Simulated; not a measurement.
# Y2C: response to strain, part 2 of 2

Aim: deform Y2C (equal xy, yz and zx engineering shear strains of +1 %) and compute stress, forces and field gradients with LAPW, PAW and all-electron datasets made for the crystal.

DFT PBEsol; a database cell (COD). «Crystal datasets» are all-electron PAW datasets made for this crystal.

### Step 5. All-electron PAW on datasets made for the crystal

Contents of input.yaml:

```yaml
crystal:
  lattice:
    - [1.8475912406, 1.0854028305, 6.0022940999]
    - [-1.7772472332, 1.0672786381, 5.9841699075]
    - [0.0194759927, -2.0628614686, 5.9775359927]
  atoms:
    - { symbol: "Y", position: [0.25793, 0.25793, 0.25793] }
    - { symbol: "Y", position: [0.74207, 0.74207, 0.74207] }
    - { symbol: C, position: [0.0, 0.0, 0.0] }
kpoints:
  mp_grid: { grid: [11, 11, 11] }
scf:
  occupations: { method: fermi_dirac, width: 0.05 }
hamiltonian:
  xc: pbesol
  pseudopotentials: { kind: all_electron, datasets: crystal }
output:
  forces: true
  stress: true
  eigenvalues: true
  efg: { contact_densities: true }
```

On the command line:

```console
$ dft run input.yaml --threads 1 --pin off --max-ram 4096MiB --backend cpu --events-out ev --progress --plain --runs-dir out
```

The log of the run:

```text
basis.fft_grid_basis auto: the FFT boxes are laid along the combinations [[1, -1, 0], [0, 1, -1], [0, 0, 1]] of the cell's own vectors, 3.625, 3.609 and 6.324 Å long. The dense box has 20×20×32 points. Along the cell's own vectors, as sized, it would have 36×32×32, 2.88 times as many. basis.fft_grid_basis: typed keeps the cell's own vectors: state it where this run's energies or levels are differenced outside the engine with another run's, or held beside a run that keeps those vectors.
hamiltonian.pseudopotentials.datasets: crystal makes datasets for this crystal and solves the spheres of its atoms anew in each pass: cutoff 240.0 eV, the density's 960.0 eV; for an error of 0.50 meV an atom under PBE, 1.5 meV for the cell; an energy difference from a run of another recipe may be off by several times the error for the cell, under r2SCAN by more, where some 0.1 meV an atom stays at smaller errors; C in spheres of 1.127 Å, 4 of its electrons in bands; Y in spheres of 1.349 Å, 11 of its electrons in bands
band count auto-derived: 25 (N_el = 26.0; filled up to band 13; 17 by the electrons, moments and atoms)
Y: output.efg is read without spin–orbit coupling, which moves field gradients at and beside such atoms by some per cent and up to a factor of two; PAW files take it under magnetization.noncollinear and magnetization.spin_orbit
Engine: dft
Pseudopotentials: kind: all_electron
Pseudopotential: Y, paw, valence charge 11, recommended cutoff 240 eV (normal), Koelling and Harmon's equation, gaussian nucleus
Pseudopotential: C, paw, valence charge 4, recommended cutoff 240 eV (normal), Koelling and Harmon's equation, gaussian nucleus
Functional definition: PBEsol
  exchange = pbesol_x
  correlation = pbesol_c
Crystal: 3 atoms, lattice volume = 68.133 Å³
Basis set: ecut = 240 eV, 563 PW (Γ), FFT grids on a1−a2, a2−a3, a3, exchange–correlation on 40×40×64 points (8 copies of the dense FFT grid, shifted against one another)
Bands: 25, of which v1, the nominal top of the filled ones, is band 13 counted from 1 (12 counted from 0)
Symmetry: 2 space group operations
Space group: P-1 (ITA 2), of the structure as read, at distance tolerance 4.1e-5 Å
k-points: 666 of 1331
Non-local potential: Y, projectors of the file, l = 0: 2, l = 1: 2, l = 2: 1
Non-local potential: C, projectors of the file, l = 0: 1, l = 1: 2
PAW form: soft (Blöchl's): semilocal exchange-correlation on the pseudo side does not see the compensation charge
PAW one-centre angular grid: Y, 590 points (default); XC on its mesh's 1887 points in the sphere
PAW one-centre angular grid: C, 110 points (default); XC on its mesh's 2009 points in the sphere
Initial density: superposition of atomic densities (neutral atoms: chi_scale 0, normalization atom)
Initial wavefunctions: pseudopotential atomic-orbital guess
Functional: x = pbesol(κ = 0.804, μ = 0.12345679012345678), c = pbesol(β = 0.046)
iter 1 solved again at ethr=7.64e-2 eV; its pass at ethr=1.00e-1 eV (dr2=1.99e1 eV) is discarded
SCF iter   1: F=—  HF=-185168.835063 eV  |F-HF|=—  |Δ(HF+E_count)|=         —  Δρ=1.04e-1  dr2=1.95e1  ethr=7.64e-2  ⟨swp⟩=2.0  Hψ=88116  notcnv=0
preconditioner: auto → Kerker (q_TF=auto, 2.324 Å⁻¹)  [metal: Δε(μ)=0.003 eV  Ē_g=9.765 eV  σ=0.050 eV  W_gap=0.01  n_scr=16 (ndim 8)  ℏωp=14.2 eV  f_vac=0.000  D(μ)=2.42/eV (n_scr^D=22)]
SCF iter   2: F=—  HF=-185165.694853 eV  |F-HF|=—  |Δ(HF+E_count)|=    3.14e0  Δρ=3.40e-2  dr2=3.45e0  ethr=7.51e-2  ⟨swp⟩=2.0  Hψ=33312  notcnv=0  defer=11
SCF iter   3: F=—  HF=-185165.159306 eV  |F-HF|=—  |Δ(HF+E_count)|=   5.36e-1  Δρ=2.07e-2  dr2=6.37e-1  ethr=1.33e-2  ⟨swp⟩=3.4  Hψ=37779  notcnv=0  defer=20
iter 4 solved again at ethr=1.97e-4 eV; its pass at ethr=2.45e-3 eV (dr2=5.11e-2 eV) is discarded
SCF iter   4: F=—  HF=-185165.053821 eV  |F-HF|=—  |Δ(HF+E_count)|=   1.05e-1  Δρ=4.12e-3  dr2=5.09e-2  ethr=1.97e-4  ⟨swp⟩=2.0  Hψ=74785  notcnv=0  defer=1
SCF iter   5: F=—  HF=-185165.043896 eV  |F-HF|=—  |Δ(HF+E_count)|=   9.92e-3  Δρ=1.49e-3  dr2=1.12e-3  ethr=1.96e-4  ⟨swp⟩=2.8  Hψ=34574  notcnv=0  defer=1
SCF iter   6: F=—  HF=-185165.045580 eV  |F-HF|=—  |Δ(HF+E_count)|=   1.68e-3  Δρ=4.13e-4  dr2=1.44e-4  ethr=4.31e-6  ⟨swp⟩=3.0  Hψ=39994  notcnv=0
SCF iter   7: F=—  HF=-185165.045581 eV  |F-HF|=—  |Δ(HF+E_count)|=   1.13e-6  Δρ=1.24e-4  dr2=1.08e-5  ethr=5.53e-7  ⟨swp⟩=2.0  Hψ=25669  notcnv=0
SCF iter   8: F=—  HF=-185165.045578 eV  |F-HF|=—  |Δ(HF+E_count)|=   2.33e-6  Δρ=2.34e-5  dr2=3.81e-7  ethr=4.17e-8  ⟨swp⟩=2.2  Hψ=25871  notcnv=0
SCF iter   9: F=-185165.045578 eV  HF=-185165.045579 eV  |F-HF|=4.89e-8  |Δ(HF+E_count)|=   4.91e-8  Δρ=6.97e-6  dr2=7.10e-8  ethr=1.47e-9  ⟨swp⟩=3.4  Hψ=29161  notcnv=0
SCF 1 converged in 9 iterations: F = -185165.045576 eV  dr2 = 7.10e-8
  Residual-converged pass: ⟨swp⟩=3.4  Hψ=28393  notcnv=0  max |occ|·‖R‖ = 6.5e-6 eV (tolerance 6.5e-6 eV)  dr2=7.20e-8  dr2_onsite=1.43e-8  max |Δocc| = 1.0e-9
SCF converged after 9 iterations
Free energy (F): -185165.045576 eV
Harris-Foulkes:  -185165.045576 eV  (|F-HF|=4.89e-8)
Internal energy: -185165.020026 eV  (E = F + TS)
E sigma→0 (E₀):  -185165.032801 eV
Entropy (-TS):   -0.025551 eV (-8.517 meV/atom)
Past the cutoff: the bands carry plane waves up to 1.75 times it, of which those up to 1.5 times it add -0.000328 eV an atom, each by itself; the spheres take 0.000168 eV an atom off the energy for waves past 1.75 times it
By the cutoff:   a pressure is off by up to 0.005 GPa (1.2 times the spheres' own share and the shells' term, over an atom's volume, and 0.004 GPa: a bound that held against runs at twice the plane waves)
Past the cutoffs: a stress includes 0.0019 GPa for waves and charges beyond them, in addition to the slope of what the spheres take
In the spheres:  the bands' charges fall short by 2.4e-7 e at most (sound up to 1e-3)
Fermi energy:    10.992418 eV
--- Per-component energies (eV) ---
  The terms above E_closure are by the made datasets' own strengths, without shells solved beside the bands.
--- Forces (eV/Å), atoms counted from 1 ---
  atom   1  Y      0.05976564     0.05217655     0.53970023
  atom   2  Y     -0.05976564    -0.05217655    -0.53970023
  atom   3  C      0.00000000     0.00000000     0.00000000
  max |Σ_I F_I| component: 0.00e0 eV/Å
--- Stress (GPa, compression-positive) ---
       -3.544912      -0.492743      -0.481954
       -0.492743      -3.504017      -0.461181
       -0.481954      -0.461181      -1.428012
  P = ⅓ Tr σ = -2.8256 GPa (-28.256 kbar)
--- PAW observables at the nuclei: V_zz in 10²¹ V/m², potentials from the cell's mean, atoms counted from 1 ---
  atom   1  Y  V_zz =    -1.528357   η = 0.6600   by run symmetry: allowed
            electrostatic potential = -5713.596760 V   contact ρ = 443221.176762 e/Å³
  atom   2  Y  V_zz =    -1.528357   η = 0.6600   by run symmetry: allowed
            electrostatic potential = -5713.596760 V   contact ρ = 443221.176762 e/Å³
  atom   3  C  V_zz =    +0.742718   η = 0.2699   by run symmetry: allowed
            electrostatic potential = -417.270778 V   contact ρ = 862.871945 e/Å³
--- Band table (eV; the first three rows and the last of 666) ---
  k-point 0: bands = ["-30.8767", "-30.8027", "-11.2692", "-10.7466", "-10.7290", "-10.6660", "-10.6616", "-10.6405", "1.9050", "7.6988", "9.1225", "9.7317", "9.7842", "13.0623", "13.1614", "13.2871", "14.8769", "15.0357", "15.1746", "15.8406", "15.9009", "16.5809"]
  k-point 1: bands = ["-30.8720", "-30.8009", "-11.2540", "-10.7749", "-10.7514", "-10.6995", "-10.6702", "-10.6433", "1.9768", "7.8465", "8.8187", "9.8019", "10.0315", "12.8322", "13.2198", "13.3531", "14.1563", "14.8826", "15.4043", "16.0122", "16.1042", "16.9574"]
  k-point 2: bands = ["-30.8591", "-30.7961", "-11.2135", "-10.8768", "-10.7906", "-10.7787", "-10.6883", "-10.6578", "2.1556", "8.2505", "8.4675", "9.8808", "10.2867", "12.2414", "13.2867", "13.5075", "13.5814", "14.9972", "15.2019", "16.1129", "16.6797", "17.1644"]
  k-point 665: bands = ["-30.8082", "-30.7920", "-11.2400", "-11.1447", "-10.8770", "-10.8487", "-10.7918", "-10.7362", "2.5722", "8.1960", "9.4850", "9.9472", "10.6068", "10.9701", "11.8742", "14.5091", "14.7906", "15.4951", "16.0200", "16.3608", "16.6956", "18.0687"]
```

Run time: 80 s. Hardware: 1 thread of Intel Xeon 6975P-C (Granite Rapids), shared host; peak memory 2 GiB.

Result: pressure -2.83 GPa; no gap; largest force 0.546 eV/Å; Vzz Y1 -1.53 (η = 0.66), C3 0.74 (η = 0.27) (10²¹ V/m²).

### Step 6. Stress and forces compared

Stress (GPa, compression positive):

```
          method     xx     yy     zz     yz     xz     xy
            LAPW  -3.54  -3.50  -1.43  -0.46  -0.48  -0.49
             PAW  -3.55  -3.51  -1.44  -0.46  -0.48  -0.49
crystal datasets  -3.54  -3.50  -1.43  -0.46  -0.48  -0.49
```

Forces (eV/Å):

```
atom  LAPW x  LAPW y  LAPW z   PAW x   PAW y   PAW z  crystal datasets x  crystal datasets y  crystal datasets z
  Y1   0.060   0.052   0.540   0.060   0.052   0.541               0.060               0.052               0.540
  Y2  -0.060  -0.052  -0.540  -0.060  -0.052  -0.541              -0.060              -0.052              -0.540
  C3   0.000   0.000   0.000   0.000   0.000   0.000               0.000               0.000               0.000
```

| method | pressure (GPa) | largest force (eV/Å) | Vzz Y1 (10²¹ V/m²) | Vzz C3 (10²¹ V/m²) | SCF cycles, by the record's count |
| --- | --- | --- | --- | --- | --- |
| LAPW | -2.82 | 0.545 | – | – | 11 |
| PAW | -2.83 | 0.547 | -1.54 | 0.74 | 6 |
| crystal datasets | -2.83 | 0.546 | -1.53 | 0.74 | 9 |

### Step 7. Summary of results

This closing draws on all 2 parts.

| quantity | value |
| --- | --- |
| pressure | LAPW -2.82, PAW -2.83, crystal datasets -2.83 GPa |
| largest shear or deviatoric stress (LAPW) | 1.40 GPa |

What this shows: The largest part of the stress beyond the pressure is 1.40 GPa in size, in the zz component; the atoms are carried along and not relaxed. No run of the undeformed cell stands beside it, so pressure and stress hold what the given cell had before the change, as far as its symmetry allows. PAW: stress within 0.02 GPa of LAPW, forces within 2 meV/Å. Crystal datasets: stress within 0.01 GPa of LAPW, forces within 1 meV/Å.
